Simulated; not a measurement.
# LaGe2Ir3: a reaction energy, part 2 of 2

Is LaGe2Ir3 stable against LaGe5 and LaIr5? The runs shown use PAW and LAPW. Its runs: product relaxed (PAW); product (LAPW); reactant 1 relaxed (PAW); reactant 1 (LAPW); reactant 2 relaxed (PAW); reactant 2 (LAPW).

DFT r²SCAN; a Materials Project cell. The steps go on from the part before.

## Step 7: Reactant 1, LAPW

Input file input.yaml:

```yaml
crystal:
  lattice:
    - [-1.9928140926, 3.1651052901, 5.0368265048]
    - [1.9928140926, -3.1651052901, 5.0368265048]
    - [1.9928140926, 3.1651052901, -5.0368265048]
  atoms:
    - { symbol: La, position: [0.0, 0.0, 0.0] }
    - { symbol: Ge, position: [0.5245043207, 0.3265920427, 0.197912278] }
    - { symbol: Ge, position: [0.4754956793, 0.6734079573, 0.802087722] }
    - { symbol: Ge, position: [0.1286797646, 0.3265920427, 0.802087722] }
    - { symbol: Ge, position: [0.8713202354, 0.6734079573, 0.197912278] }
    - { symbol: Ge, position: [0.5, 0.0, 0.5] }
kpoints:
  mp_grid: { grid: [10, 10, 10] }
scf:
  occupations: { method: fermi_dirac, width: 0.05 }
hamiltonian:
  xc: r2scan
  pseudopotentials: { kind: all_electron, lapw: { basis_error: 0.0005 } }
output:
  forces: true
  stress: true
  eigenvalues: true
```

Run with:

```bash
$ dft run input.yaml --threads 2 --pin off --max-ram 5120MiB --backend cpu --events-out ev --progress --plain --runs-dir out
```

What it wrote, cut to the lines that bear on the results:

```text
LAPW: plane waves up to 9.209 Å⁻¹, error target 5.0e-4 eV per atom; small_component_spin mean_spin; Ge in spheres of 1.253 Å, 22 of its electrons in bands, Dirac shells []; La in spheres of 1.254 Å, 29 of its electrons in bands, Dirac shells []
[...]
Pseudopotentials: kind: all_electron
Pseudopotential: La, LAPW, valence charge 29, Koelling and Harmon's equation, gaussian nucleus
Pseudopotential: Ge, LAPW, valence charge 22, Koelling and Harmon's equation, gaussian nucleus
Functional definition: r2SCAN
[...]
Crystal: 6 atoms, lattice volume = 127.078 Å³
Basis set: ecut = 323.09847386959837 eV, 1667 PW (Γ), FFT grids on a1, a2+a3, a3, exchange–correlation at level 3
Bands: 84, of which v1, the nominal top of the filled ones, is band 70 counted from 1 (69 counted from 0)
Symmetry: 8 space group operations
Space group: Immm (ITA 71), of the structure as read, at distance tolerance 5.0e-5 Å
[...]
SCF iter  12: F=-516769.569859 eV  HF=-516769.569859 eV  |F-HF|=1.03e-8  |Δ(HF+E_count)|=   2.97e-8  Δρ=2.72e-6  dr2=1.70e-8  dr2_τ=9.52e-8  ethr=1.22e-11  ⟨swp⟩=2.0  Hψ=71987  notcnv=0
[...]
SCF converged after 12 iterations
Free energy (F): -516769.569859 eV
[...]
E sigma→0 (E₀):  -516769.559906 eV
Entropy (-TS):   -0.019906 eV (-3.318 meV/atom)
Fermi energy:    13.325027 eV
[...]
--- Forces (eV/Å), atoms counted from 1 ---
  atom   1  La     0.00000000    -0.00000000     0.00000000
  atom   2  Ge     0.00000000     0.00582004    -0.00434554
  atom   3  Ge    -0.00000000    -0.00582004     0.00434554
  atom   4  Ge    -0.00000000    -0.00582004    -0.00434554
  atom   5  Ge     0.00000000     0.00582004     0.00434554
  atom   6  Ge     0.00000000     0.00000000    -0.00000000
[...]
--- Stress (GPa, compression-positive) ---
       -0.043107      -0.000000      -0.000000
       -0.000000       0.026900       0.000000
       -0.000000       0.000000      -0.025948
  P = ⅓ Tr σ = -0.0141 GPa (-0.141 kbar)
--- Band table (eV; the first three rows and the last of 171) ---
[...]
```

Wall time 6.7 min (2 threads of Arm Neoverse V2, shared host); peak memory 3.1 GiB.

Read from it: pressure -0.01 GPa; no gap; largest force 0.007 eV/Å.

## Step 8: Reactant 2 relaxed, PAW

Input file input.yaml:

```yaml
crystal:
  lattice:
    - [5.385, 0.0, 0.0]
    - [-2.6925, 4.6635467994, 0.0]
    - [0.0, 0.0, 4.213]
  atoms:
    - { symbol: La, position: [0.0, 0.0, 0.0] }
    - { symbol: Ir, position: [0.5, 0.0, 0.5] }
    - { symbol: Ir, position: [0.5, 0.5, 0.5] }
    - { symbol: Ir, position: [0.0, 0.5, 0.5] }
    - { symbol: Ir, position: [0.3333333333, 0.6666666667, 0.0] }
    - { symbol: Ir, position: [0.6666666667, 0.3333333333, 0.0] }
kpoints:
  mp_grid: { grid: [7, 7, 8] }
scf:
  occupations: { method: fermi_dirac, width: 0.05 }
hamiltonian:
  xc: r2scan
  pseudopotentials: { kind: paw }
output:
  forces: true
  stress: true
  eigenvalues: true
  write_density: true
  write_potential: true
  elf: true
  volumetric_format: npy
relax:
  f_tol: 0.005
  max_steps: 50
  cell: {}
```

Run with:

```bash
$ dft run input.yaml --threads 2 --pin off --max-ram 5120MiB --backend cpu --events-out ev --progress --plain --runs-dir out
```

What it wrote, cut to the lines that bear on the results:

```text
[...]
[... 4 set-up lines as earlier in the session ...]
[...]
Crystal: 6 atoms, lattice volume = 105.802 Å³
Basis set: ecut = 500 eV, 2715 PW (Γ), exchange–correlation on 160×160×128 points (64 copies of the dense FFT grid, shifted against one another)
Bands: 58, of which v1, the nominal top of the filled ones, is band 48 counted from 1 (47 counted from 0)
[... 1 set-up line as earlier in the session ...]
Space group: P6/mmm (ITA 191), of the structure as read, at distance tolerance 4.7e-5 Å
k-points: 40 of 392
[...]
SCF iter   1: F=—  HF=-66010.026650 eV  |F-HF|=—  |Δ(HF+E_count)|=         —  Δρ=1.72e-2  dr2=4.92e-1  dr2_τ=2.44e-1  ethr=1.77e-3  ⟨swp⟩=4.7  Hψ=7780  notcnv=0  defer=37
[...]
relax step   1: F+E_penalty+E_count = -66010.11856684 eV  Δ(F+E_penalty+E_count) = +0.000e0 eV  max|allowed force component| = 4.472e-17 eV/Å  Δτ_max = 0.0000 Å  P = +3.360 GPa  Ω = 105.802 Å³  (9 SCF iters, dr2 threshold 1.00e-7 eV, accepted)
[...]
relax step   3: F+E_penalty+E_count = -66010.16986563 eV  Δ(F+E_penalty+E_count) = -4.826e-2 eV  max|allowed force component| = 1.850e-17 eV/Å  Δτ_max = 0.0000 Å  P = -0.125 GPa  Ω = 106.819 Å³  energy of the carried Pulay correction = -6.100e-4 eV  (6 SCF iters, dr2 threshold 6.00e-7 eV, accepted)
[...]
relax step   4: F+E_penalty+E_count = -66010.17023831 eV  Δ(F+E_penalty+E_count) = -3.727e-4 eV  max|allowed force component| = 1.696e-17 eV/Å  Δτ_max = 0.0000 Å  P = -0.020 GPa  Ω = 106.817 Å³  energy of the carried Pulay correction = -6.067e-4 eV  (5 SCF iters, dr2 threshold 6.00e-7 eV, accepted)
[...]
SCF iter   3: F=—  HF=-66010.170263 eV  |F-HF|=—  |Δ(HF+E_count)|=   1.46e-8  Δρ=1.37e-5  dr2=1.98e-7  dr2_τ=4.90e-8  ethr=1.19e-9  ⟨swp⟩=2.1  Hψ=2985  notcnv=0
```

## Step 9: The log goes on: reactant 2 relaxed, PAW files

The log, continued, cut to the lines that bear on the results:

```text
SCF iter   4: F=—  HF=-66010.170263 eV  |F-HF|=—  |Δ(HF+E_count)|=   4.48e-9  Δρ=6.41e-6  dr2=5.54e-8  dr2_τ=4.28e-9  ethr=2.06e-10  ⟨swp⟩=1.1  Hψ=2324  notcnv=0
[...]
relax step   5: F+E_penalty+E_count = -66010.17026297 eV  Δ(F+E_penalty+E_count) = -2.466e-5 eV  max|allowed force component| = 1.110e-16 eV/Å  Δτ_max = 0.0000 Å  P = -0.001 GPa  Ω = 106.801 Å³  energy of the carried Pulay correction = -5.977e-4 eV  (5 SCF iters, dr2 threshold 9.74e-9 eV, accepted)
[...]
relax step   6: F+E_penalty+E_count = -66010.17097252 eV  Δ(F+E_penalty+E_count) = -7.095e-4 eV  max|allowed force component| = 1.295e-16 eV/Å  Δτ_max = 0.0000 Å  P = +0.003 GPa  Ω = 106.801 Å³  stress off target by 1.42e-2 GPa  SCF on the basis re-selected at this cell (its energy is not [...]
SCF converged after 7 iterations
Free energy (F): -66010.170973 eV
[...]
E sigma→0 (E₀):  -66010.139263 eV
[...]
        0.000000      -0.003043      -0.000000
        0.000000      -0.000000       0.014248
  P = ⅓ Tr σ = 0.0027 GPa (0.027 kbar)
--- Band table (eV; the first three rows and the last of 40) ---
[...]
--- Relaxed structure (5 steps of the walk, 5 accepted, 1 SCFs on fresh bases) ---
  F+E_penalty+E_count = -66010.17097252 eV   max|allowed force component| = 1.295e-16 eV/Å   (the final SCF, on the basis selected at the relaxed cell)
  cell:  # Å, volume = 106.8012 Å³
    - [5.355267491216843, 0.0, 0.0]
    - [-2.6776337456084214, 4.637797691454743, 0.0]
    - [0.0, 0.0, 4.300143937051043]
  atoms:
    - { symbol: La, position: [5.434885920315293e-35, -1.3643960428867539e-34, 0.0] }
    - { symbol: Ir, position: [0.5, -5.513507918969594e-35, 0.5] }
    - { symbol: Ir, position: [0.5, 0.5000000000000001, 0.5] }
    - { symbol: Ir, position: [5.551115123125783e-17, 0.5000000000000001, 0.5] }
    - { symbol: Ir, position: [0.33333333333333337, 0.6666666666666669, 0.0] }
    - { symbol: Ir, position: [0.6666666666666667, 0.33333333333333337, 0.0] }
```

It took 1.7 min on 2 threads of Arm Neoverse V2, shared host; peak memory 0.76 GiB.

The steps of the relaxation:

| step | energy from step 1 (eV/cell) | largest force component (eV/Å) | pressure (GPa) | volume (Å³) |
| --- | --- | --- | --- | --- |
| 1 | 0.0000 | 0.0000 | 3.36 | 105.80 |
| 2 | -0.0030 | 0.0000 | -4.48 | 108.66 |
| 3 | -0.0513 | 0.0000 | -0.13 | 106.82 |
| 4 | -0.0517 | 0.0000 | -0.02 | 106.82 |
| 5 | -0.0517 | 0.0000 | 0.00 | 106.80 |
| 6 | -0.0524 | 0.0000 | 0.00 | 106.80 |

Step 1 is the start. Step 6 repeats the geometry before on a plane-wave basis chosen anew for that cell, so the energy can jump there without any move; the table keeps such jumps.

| input's cell | before | after | change |
| --- | --- | --- | --- |
| a (Å) | 5.385 | 5.355 | -0.6 % |
| b (Å) | 5.385 | 5.355 | -0.6 % |
| c (Å) | 4.213 | 4.300 | +2.1 % |
| volume (Å³/atom) | 17.63 | 17.80 | +0.9 % |

This run gives: pressure 0.00 GPa; no gap.

## Step 10: Reactant 2, LAPW

Changes to input.yaml since step 8:

```diff
@@ -2,5 +2,5 @@
   lattice:
-    - [5.385, 0.0, 0.0]
-    - [-2.6925, 4.6635467994, 0.0]
-    - [0.0, 0.0, 4.213]
+    - [5.3552674912, 0.0, 0.0]
+    - [-2.6776337456, 4.6377976914, 0.0]
+    - [0.0, 0.0, 4.300143937]
   atoms:
@@ -18,3 +18,3 @@
   xc: r2scan
-  pseudopotentials: { kind: paw }
+  pseudopotentials: { kind: all_electron, lapw: { basis_error: 0.0005 } }
 output:
@@ -23,9 +23 @@
   eigenvalues: true
-  write_density: true
-  write_potential: true
-  elf: true
-  volumetric_format: npy
-relax:
-  f_tol: 0.005
-  max_steps: 50
-  cell: {}
```

Run with:

```bash
$ dft run input.yaml --threads 2 --pin off --max-ram 5120MiB --backend cpu --events-out ev --progress --plain --runs-dir out
```

What it wrote, cut to the lines that bear on the results:

```text
LAPW: plane waves up to 9.217 Å⁻¹, error target 5.0e-4 eV per atom; small_component_spin mean_spin; La in spheres of 1.324 Å, 29 of its electrons in bands, Dirac shells []; Ir in spheres of 1.324 Å, 47 of its electrons in bands, Dirac shells []
[...]
[... 4 set-up lines as earlier in the session ...]
[...]
Crystal: 6 atoms, lattice volume = 106.801 Å³
Basis set: ecut = 323.69079358398335 eV, 1387 PW (Γ), exchange–correlation at level 3
Bands: 159, of which v1, the nominal top of the filled ones, is band 132 counted from 1 (131 counted from 0)
[... 2 set-up lines as earlier in the session ...]
k-points: 40 of 392
[...]
SCF converged after 10 iterations
Free energy (F): -2656545.714472 eV
[...]
E sigma→0 (E₀):  -2656545.682895 eV
Entropy (-TS):   -0.063153 eV (-10.525 meV/atom)
Fermi energy:    25.115076 eV
[...]
--- Forces (eV/Å), atoms counted from 1 ---
  atom   1  La     0.00000000     0.00000000     0.00000000
  atom   2  Ir     0.00000000     0.00000000     0.00000000
  atom   3  Ir     0.00000000     0.00000000     0.00000000
  atom   4  Ir    -0.00000000     0.00000000     0.00000000
  atom   5  Ir     0.00000000     0.00000000     0.00000000
  atom   6  Ir     0.00000000    -0.00000000     0.00000000
[...]
--- Stress (GPa, compression-positive) ---
        0.036802       0.000000       0.000000
        0.000000       0.036802       0.000000
        0.000000       0.000000       0.118213
  P = ⅓ Tr σ = 0.0639 GPa (0.639 kbar)
--- Band table (eV; the first three rows and the last of 40) ---
[...]
```

Run time: 3.4 min. Hardware: 2 threads of Arm Neoverse V2, shared host; peak memory 2 GiB.

Result: pressure 0.06 GPa; no gap.

## Step 11: All runs together

| solid | method | atoms | volume (Å³/atom) | energy at zero smearing (eV/cell) | gap (eV) |
| --- | --- | --- | --- | --- | --- |
| LaGe2Ir3 | PAW | 6 | 17.683 | -50720.9792 | none |
| LaGe2Ir3 | LAPW | 6 | 17.683 | -1800637.8239 | none |
| LaGe5 | PAW | 6 | 21.180 | -27780.7946 | none |
| LaGe5 | LAPW | 6 | 21.180 | -516769.5599 | none |
| LaIr5 | PAW | 6 | 17.800 | -66010.1393 | none |
| LaIr5 | LAPW | 6 | 17.800 | -2656545.6829 | none |

One cell of LaGe2Ir3 (6 atoms) takes 2/5 cells of LaGe5 and 3/5 of LaIr5.

## Step 12: Outcome

This closing draws on all 2 parts.

```
              quantity            value
reaction energy (LAPW)  -431.7 meV/atom
 reaction energy (PAW)  -429.6 meV/atom
```

In words: By LAPW the reaction energy is -432 meV/atom, so LaGe2Ir3 is stable against this pair. The methods span 2.1 meV/atom. Zero temperature, no vibrations, and no other products considered. Spin-orbit coupling is left out, though the cell holds Ir; in elements this heavy it can shift bands and gaps by tenths of an eV.
